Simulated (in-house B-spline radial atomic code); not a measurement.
# Tl²⁺: a scan of exact exchange under G0W0

Question: is there a share of exact exchange at which G0W0 leaves the highest level of Tl²⁺ where the start put it?

Method: RPA, second order, AC-SOSEX and G0W0 (contour deformation) on a scalar-relativistic mean field, all electrons; no spin-orbit coupling, Breit or QED terms, no two-electron picture change. Code: an in-house B-spline radial atomic code, version 1.

**What was measured.**

NIST Atomic Spectra Database, ionization energies reports: ionisation energy of Tl²⁺ 29.852 eV.

The runs below are set against these values where they give the same quantity.

**1. What is computed**

* element: thallium (Z = 81)
* charge: +2
* electrons: 79
* configuration: [Xe] 4f14 5d10 6s1
* next ion, run as well: [Xe] 4f14 5d10
* Hamiltonian: scalar-relativistic (spin-free one-electron X2C), finite nucleus
* shares of exact exchange: 0.00, 0.10, 0.20, 0.30, 0.40, 0.50, 0.60, 0.70, 0.80, 0.90, 1.00

The outer shells:

Tl2+
```
[Xe] core
4f [↑↓][↑↓][↑↓][↑↓][↑↓][↑↓][↑↓]
5d [↑↓][↑↓][↑↓][↑↓][↑↓]
6s [↑ ]
```

**2. The run with 0 % exact exchange**

The run's settings:

```ini
Z = 81
electrons = 79.0
configuration = [Xe] 4f14 5d10 6s1
hamiltonian = x2c
method = pbeh
lmax = 9
exact_exchange_fraction = 0.0
rms_radius = 5.4759
spin_polarised = True
box_radius = 17.55
intervals = 68
```

Run with:

```
python run_gw.py task.json out
```

One command runs all members of the session, one after another, from task.json.

From the run's result record (rounded, not every field):

```text
{
  "status": "converged",
  "energies [hartree]": {
    "mean_field": -20248.84526,
    "exx_total": -20242.85727,
    "exchange": -380.193811,
    "rpa": -7.1596352,
    "rpa_summed": -6.9674744,
    "direct_second_order": -8.2061496,
    "second_order_exchange": 2.0300173,
    "sosex": 1.9014906
  },
  "rpa_by_multipole [hartree]": [-1.50386, -2.35469, -1.18689, -0.808308, -0.473242, -0.306556, -0.176829, -0.0942414, -0.0412315, -0.0156794, -0.00481052, -0.0010242, -0.000116805],
  "polarisability [bohr^3: independent particles, RPA]": [20.9077, 10.277],
  "gap [hartree]": 0.2972795,
  "levels [hartree]": [
    {"name": "6s up", "occ": 1, "e": -0.9462758, "sx": -0.634377, "vxc": -0.525985, "sc": -0.06744494, "z": 0.9437668, "qp": -1.12325, "tail": -0.001137472},
    {"name": "6s down", "occ": 0, "e": -0.9124363, "sx": -0.2364864, "vxc": -0.4926047, "sc": -0.108745, "z": 0.9352014, "qp": -0.7662031, "tail": -0.001140101}
  ],
  "ion_energies [hartree]": {
    "mean_field": -20247.73113,
    "exx_total": -20241.82446,
    "exchange": -379.9514195,
    "rpa": -7.0748634,
    "rpa_summed": -6.8832529,
    "direct_second_order": -8.0548987,
    "second_order_exchange": 1.9892013,
    "sosex": 1.8743104
  }
}
```

Run time: 18 s. Hardware: 1 thread, shared host.

In the record, exx_total is the Hartree-Fock functional on the start's orbitals, rpa_summed the RPA energy up to lmax and rpa the same with the tail beyond it, gap the smallest same-spin excitation energy of the start. For a level, e is the start's value, sx and sc the exchange and correlation self-energies, vxc the start's own term, z the quasi-particle weight, and qp = e + sx − vxc + sc + tail. Deeper levels of weight under 0.85 meet poles of the self-energy and are not shown.

G0W0 moves 6s↑ down by 4.82 eV, to -30.57 eV.

The largest part of the RPA energy comes from multipole 1 (34 % of the sum).

**3. The run with 10 % exact exchange**

Settings: those of step 2 with these lines changed.

```diff
@@ -6,3 +6,3 @@
 lmax = 9
-exact_exchange_fraction = 0.0
+exact_exchange_fraction = 0.1
 rms_radius = 5.4759
```

From the record:

```text
{
  "status": "converged",
  "energies [hartree]": {
    "mean_field": -20248.73552,
    "exx_total": -20242.87091,
    "exchange": -380.2262815,
    "rpa": -7.108799,
    "rpa_summed": -6.9169826,
    "direct_second_order": -8.1228456,
    "second_order_exchange": 2.0113063,
    "sosex": 1.8877167
  },
  "rpa_by_multipole [hartree]": [-1.49063, -2.33553, -1.17872, -0.803185, -0.470826, -0.305166, -0.176213, -0.0939802, -0.041137, -0.0156491, -0.0048029, -0.00102301, -0.00011674],
  "polarisability [bohr^3: independent particles, RPA]": [19.5451, 9.8941],
  "gap [hartree]": 0.3513119,
  "levels [hartree]": [
    {"name": "6s up", "occ": 1, "e": -0.9592325, "sx": -0.6325971, "vxc": -0.538933, "sc": -0.0674004, "z": 0.9496028, "qp": -1.121431, "tail": -0.001134056},
    {"name": "5d down", "occ": 1, "e": -1.240663, "sx": -1.398542, "vxc": -1.1537, "sc": 0.01461228, "z": 0.8944792, "qp": -1.474043, "tail": -0.003149554},
    {"name": "5d up", "occ": 1, "e": -1.253984, "sx": -1.405027, "vxc": -1.156506, "sc": 0.01601862, "z": 0.883733, "qp": -1.489573, "tail": -0.003086685},
    {"name": "6s down", "occ": 0, "e": -0.8893513, "sx": -0.2322552, "vxc": -0.4650802, "sc": -0.105041, "z": 0.9411604, "qp": -0.7626925, "tail": -0.001125273}
  ],
  "ion_energies [hartree]": {
    "mean_field": -20247.62676,
    "exx_total": -20241.83795,
    "exchange": -379.9847074,
    "rpa": -7.0261258,
    "rpa_summed": -6.834852,
    "direct_second_order": -7.9783378,
    "second_order_exchange": 1.9729075,
    "sosex": 1.861677
  }
}
```

It took 18 s on 1 thread, shared host.

G0W0 moves 6s↑ down by 4.41 eV, to -30.52 eV.

**4. The run with 20 % exact exchange**

Settings: those of step 3 with these lines changed.

```diff
@@ -6,3 +6,3 @@
 lmax = 9
-exact_exchange_fraction = 0.1
+exact_exchange_fraction = 0.2
 rms_radius = 5.4759
```

From the record:

```text
{
  "status": "converged",
  "energies [hartree]": {
    "mean_field": -20248.62728,
    "exx_total": -20242.88297,
    "exchange": -380.2585701,
    "rpa": -7.059363,
    "rpa_summed": -6.8678894,
    "direct_second_order": -8.0430695,
    "second_order_exchange": 1.9935863,
    "sosex": 1.8744717
  },
  "rpa_by_multipole [hartree]": [-1.47772, -2.31701, -1.17079, -0.798195, -0.468454, -0.303801, -0.175604, -0.0937214, -0.0410432, -0.0156191, -0.00479532, -0.00102182, -0.000116676],
  "polarisability [bohr^3: independent particles, RPA]": [18.3548, 9.54283],
  "gap [hartree]": 0.394942,
  "levels [hartree]": [
    {"name": "6s up", "occ": 1, "e": -0.9721321, "sx": -0.6307986, "vxc": -0.551771, "sc": -0.06713894, "z": 0.9540976, "qp": -1.119428, "tail": -0.001129002},
    {"name": "5d down", "occ": 1, "e": -1.271825, "sx": -1.401021, "vxc": -1.189927, "sc": 0.009766932, "z": 0.9150773, "qp": -1.476369, "tail": -0.00321634},
    {"name": "5d up", "occ": 1, "e": -1.285289, "sx": -1.406908, "vxc": -1.192488, "sc": 0.009927187, "z": 0.8901277, "qp": -1.492884, "tail": -0.003102747},
    {"name": "6s down", "occ": 0, "e": -0.8664337, "sx": -0.2279743, "vxc": -0.4377267, "sc": -0.1015251, "z": 0.946262, "qp": -0.7593154, "tail": -0.001109081}
  ],
  "ion_energies [hartree]": {
    "mean_field": -20247.5239,
    "exx_total": -20241.84985,
    "exchange": -380.0178276,
    "rpa": -6.9787225,
    "rpa_summed": -6.7877839,
    "direct_second_order": -7.904751,
    "second_order_exchange": 1.9573395,
    "sosex": 1.8494747
  }
}
```

It took 18 s on 1 thread, shared host.

Highest level 6s↑: -26.45 eV in the start, -30.46 eV after G0W0, weight 0.95.

**5. The run with 30 % exact exchange**

Settings: those of step 4 with these lines changed.

```diff
@@ -6,3 +6,3 @@
 lmax = 9
-exact_exchange_fraction = 0.2
+exact_exchange_fraction = 0.3
 rms_radius = 5.4759
```

From the record:

```text
{
  "status": "converged",
  "energies [hartree]": {
    "mean_field": -20248.52055,
    "exx_total": -20242.89347,
    "exchange": -380.2906788,
    "rpa": -7.0112247,
    "rpa_summed": -6.8200924,
    "direct_second_order": -7.966471,
    "second_order_exchange": 1.9767206,
    "sosex": 1.8616955
  },
  "rpa_by_multipole [hartree]": [-1.46509, -2.29908, -1.16308, -0.793329, -0.466124, -0.302459, -0.175003, -0.0934648, -0.04095, -0.0155891, -0.00478777, -0.00102064, -0.000116611],
  "polarisability [bohr^3: independent particles, RPA]": [17.3053, 9.21913],
  "gap [hartree]": 0.4214243,
  "levels [hartree]": [
    {"name": "6s up", "occ": 1, "e": -0.9849733, "sx": -0.6289811, "vxc": -0.5644983, "sc": -0.06673444, "z": 0.957749, "qp": -1.117314, "tail": -0.001122952},
    {"name": "5d down", "occ": 1, "e": -1.303198, "sx": -1.403466, "vxc": -1.226318, "sc": 0.006033056, "z": 0.9259092, "qp": -1.477562, "tail": -0.003248775},
    {"name": "6s down", "occ": 0, "e": -0.8436888, "sx": -0.2236401, "vxc": -0.4105517, "sc": -0.09817586, "z": 0.9506816, "qp": -0.7560449, "tail": -0.001091787}
  ],
  "ion_energies [hartree]": {
    "mean_field": -20247.42254,
    "exx_total": -20241.86019,
    "exchange": -380.0507808,
    "rpa": -6.9325439,
    "rpa_summed": -6.7419389,
    "direct_second_order": -7.8338438,
    "second_order_exchange": 1.9424015,
    "sosex": 1.8376597
  }
}
```

It took 18 s on 1 thread, shared host.

G0W0 moves 6s↑ down by 3.60 eV, to -30.40 eV.

**6. The run with 40 % exact exchange**

Settings: those of step 5 with these lines changed.

```diff
@@ -6,3 +6,3 @@
 lmax = 9
-exact_exchange_fraction = 0.3
+exact_exchange_fraction = 0.4
 rms_radius = 5.4759
```

From the record:

```text
{
  "status": "converged",
  "energies [hartree]": {
    "mean_field": -20248.41532,
    "exx_total": -20242.90242,
    "exchange": -380.3226096,
    "rpa": -6.9643005,
    "rpa_summed": -6.7735078,
    "direct_second_order": -7.8927643,
    "second_order_exchange": 1.9606053,
    "sosex": 1.8493437
  },
  "rpa_by_multipole [hartree]": [-1.45274, -2.28169, -1.15557, -0.788581, -0.463833, -0.30114, -0.17441, -0.0932105, -0.0408575, -0.0155594, -0.00478025, -0.00101945, -0.000116546],
  "polarisability [bohr^3: independent particles, RPA]": [16.3725, 8.91964],
  "gap [hartree]": 0.4477314,
  "levels [hartree]": [
    {"name": "6s up", "occ": 1, "e": -0.9977549, "sx": -0.627144, "vxc": -0.5771144, "sc": -0.06623049, "z": 0.9608189, "qp": -1.115131, "tail": -0.001116108},
    {"name": "5d down", "occ": 1, "e": -1.334781, "sx": -1.405877, "vxc": -1.262871, "sc": 0.002920201, "z": 0.9334677, "qp": -1.478136, "tail": -0.003269538},
    {"name": "6s down", "occ": 0, "e": -0.8211228, "sx": -0.219249, "vxc": -0.3835636, "sc": -0.09497374, "z": 0.9545492, "qp": -0.7528554, "tail": -0.001073523}
  ],
  "ion_energies [hartree]": {
    "mean_field": -20247.32269,
    "exx_total": -20241.86898,
    "exchange": -380.0835682,
    "rpa": -6.8875008,
    "rpa_summed": -6.6972279,
    "direct_second_order": -7.765381,
    "second_order_exchange": 1.9280228,
    "sosex": 1.8261965
  }
}
```

It took 16 s on 1 thread, shared host.

Highest level 6s↑: -27.15 eV in the start, -30.34 eV after G0W0, weight 0.96.

**7. The run with 50 % exact exchange**

Settings: those of step 6 with these lines changed.

```diff
@@ -6,3 +6,3 @@
 lmax = 9
-exact_exchange_fraction = 0.4
+exact_exchange_fraction = 0.5
 rms_radius = 5.4759
```

From the record:

```text
{
  "status": "converged",
  "energies [hartree]": {
    "mean_field": -20248.31158,
    "exx_total": -20242.90984,
    "exchange": -380.3543641,
    "rpa": -6.9185158,
    "rpa_summed": -6.7280612,
    "direct_second_order": -7.821706,
    "second_order_exchange": 1.9451581,
    "sosex": 1.8373783
  },
  "rpa_by_multipole [hartree]": [-1.44065, -2.26482, -1.14824, -0.783943, -0.461581, -0.299843, -0.173823, -0.0929585, -0.0407656, -0.0155297, -0.00477277, -0.00101827, -0.000116481],
  "polarisability [bohr^3: independent particles, RPA]": [15.5377, 8.64158],
  "gap [hartree]": 0.4738597,
  "levels [hartree]": [
    {"name": "6s up", "occ": 1, "e": -1.010476, "sx": -0.6252868, "vxc": -0.5896186, "sc": -0.06565631, "z": 0.9634616, "qp": -1.112909, "tail": -0.001108917},
    {"name": "5d down", "occ": 1, "e": -1.366569, "sx": -1.408253, "vxc": -1.299582, "sc": 0.0002399664, "z": 0.9393562, "qp": -1.478285, "tail": -0.003284381},
    {"name": "5d up", "occ": 1, "e": -1.380257, "sx": -1.412379, "vxc": -1.301204, "sc": 0.004517482, "z": 0.9207807, "qp": -1.490105, "tail": -0.003190749},
    {"name": "6s down", "occ": 0, "e": -0.7987424, "sx": -0.2147966, "vxc": -0.3567725, "sc": -0.09190246, "z": 0.9579633, "qp": -0.7497234, "tail": -0.001054435}
  ],
  "ion_energies [hartree]": {
    "mean_field": -20247.22433,
    "exx_total": -20241.87624,
    "exchange": -380.1161906,
    "rpa": -6.8435197,
    "rpa_summed": -6.6535773,
    "direct_second_order": -7.6991682,
    "second_order_exchange": 1.9141484,
    "sosex": 1.8150565
  }
}
```

Wall time 22 s (1 thread, shared host).

The 6s↑ level moves from -27.50 to -30.28 eV (weight 0.96).

**8. The run with 60 % exact exchange**

Settings: those of step 7 with these lines changed.

```diff
@@ -6,3 +6,3 @@
 lmax = 9
-exact_exchange_fraction = 0.5
+exact_exchange_fraction = 0.6
 rms_radius = 5.4759
```

From the record:

```text
{
  "status": "converged",
  "energies [hartree]": {
    "mean_field": -20248.20932,
    "exx_total": -20242.91576,
    "exchange": -380.3859442,
    "rpa": -6.8738057,
    "rpa_summed": -6.6836875,
    "direct_second_order": -7.753088,
    "second_order_exchange": 1.930312,
    "sosex": 1.8257684
  },
  "rpa_by_multipole [hartree]": [-1.42882, -2.24842, -1.14107, -0.77941, -0.459367, -0.298566, -0.173243, -0.0927087, -0.0406743, -0.0155003, -0.00476531, -0.00101709, -0.000116416],
  "polarisability [bohr^3: independent particles, RPA]": [14.7859, 8.3826],
  "gap [hartree]": 0.4998054,
  "levels [hartree]": [
    {"name": "6s up", "occ": 1, "e": -1.023134, "sx": -0.623409, "vxc": -0.6020104, "sc": -0.06503153, "z": 0.9657752, "qp": -1.110665, "tail": -0.001101315},
    {"name": "5d down", "occ": 1, "e": -1.39856, "sx": -1.410596, "vxc": -1.336447, "sc": -0.002107735, "z": 0.9441893, "qp": -1.478111, "tail": -0.003295474},
    {"name": "5d up", "occ": 1, "e": -1.412256, "sx": -1.414147, "vxc": -1.337691, "sc": 0.001176132, "z": 0.9369681, "qp": -1.490776, "tail": -0.00324035},
    {"name": "6s down", "occ": 0, "e": -0.7765551, "sx": -0.2102782, "vxc": -0.3301897, "sc": -0.08894736, "z": 0.9610001, "qp": -0.7466256, "tail": -0.001034653}
  ],
  "ion_energies [hartree]": {
    "mean_field": -20247.12746,
    "exx_total": -20241.88198,
    "exchange": -380.1486489,
    "rpa": -6.8005398,
    "rpa_summed": -6.6109265,
    "direct_second_order": -7.6350425,
    "second_order_exchange": 1.9007338,
    "sosex": 1.8042156
  }
}
```

Wall time 16 s (1 thread, shared host).

Highest level 6s↑: -27.84 eV in the start, -30.22 eV after G0W0, weight 0.97.

[end of part 1 of 2]
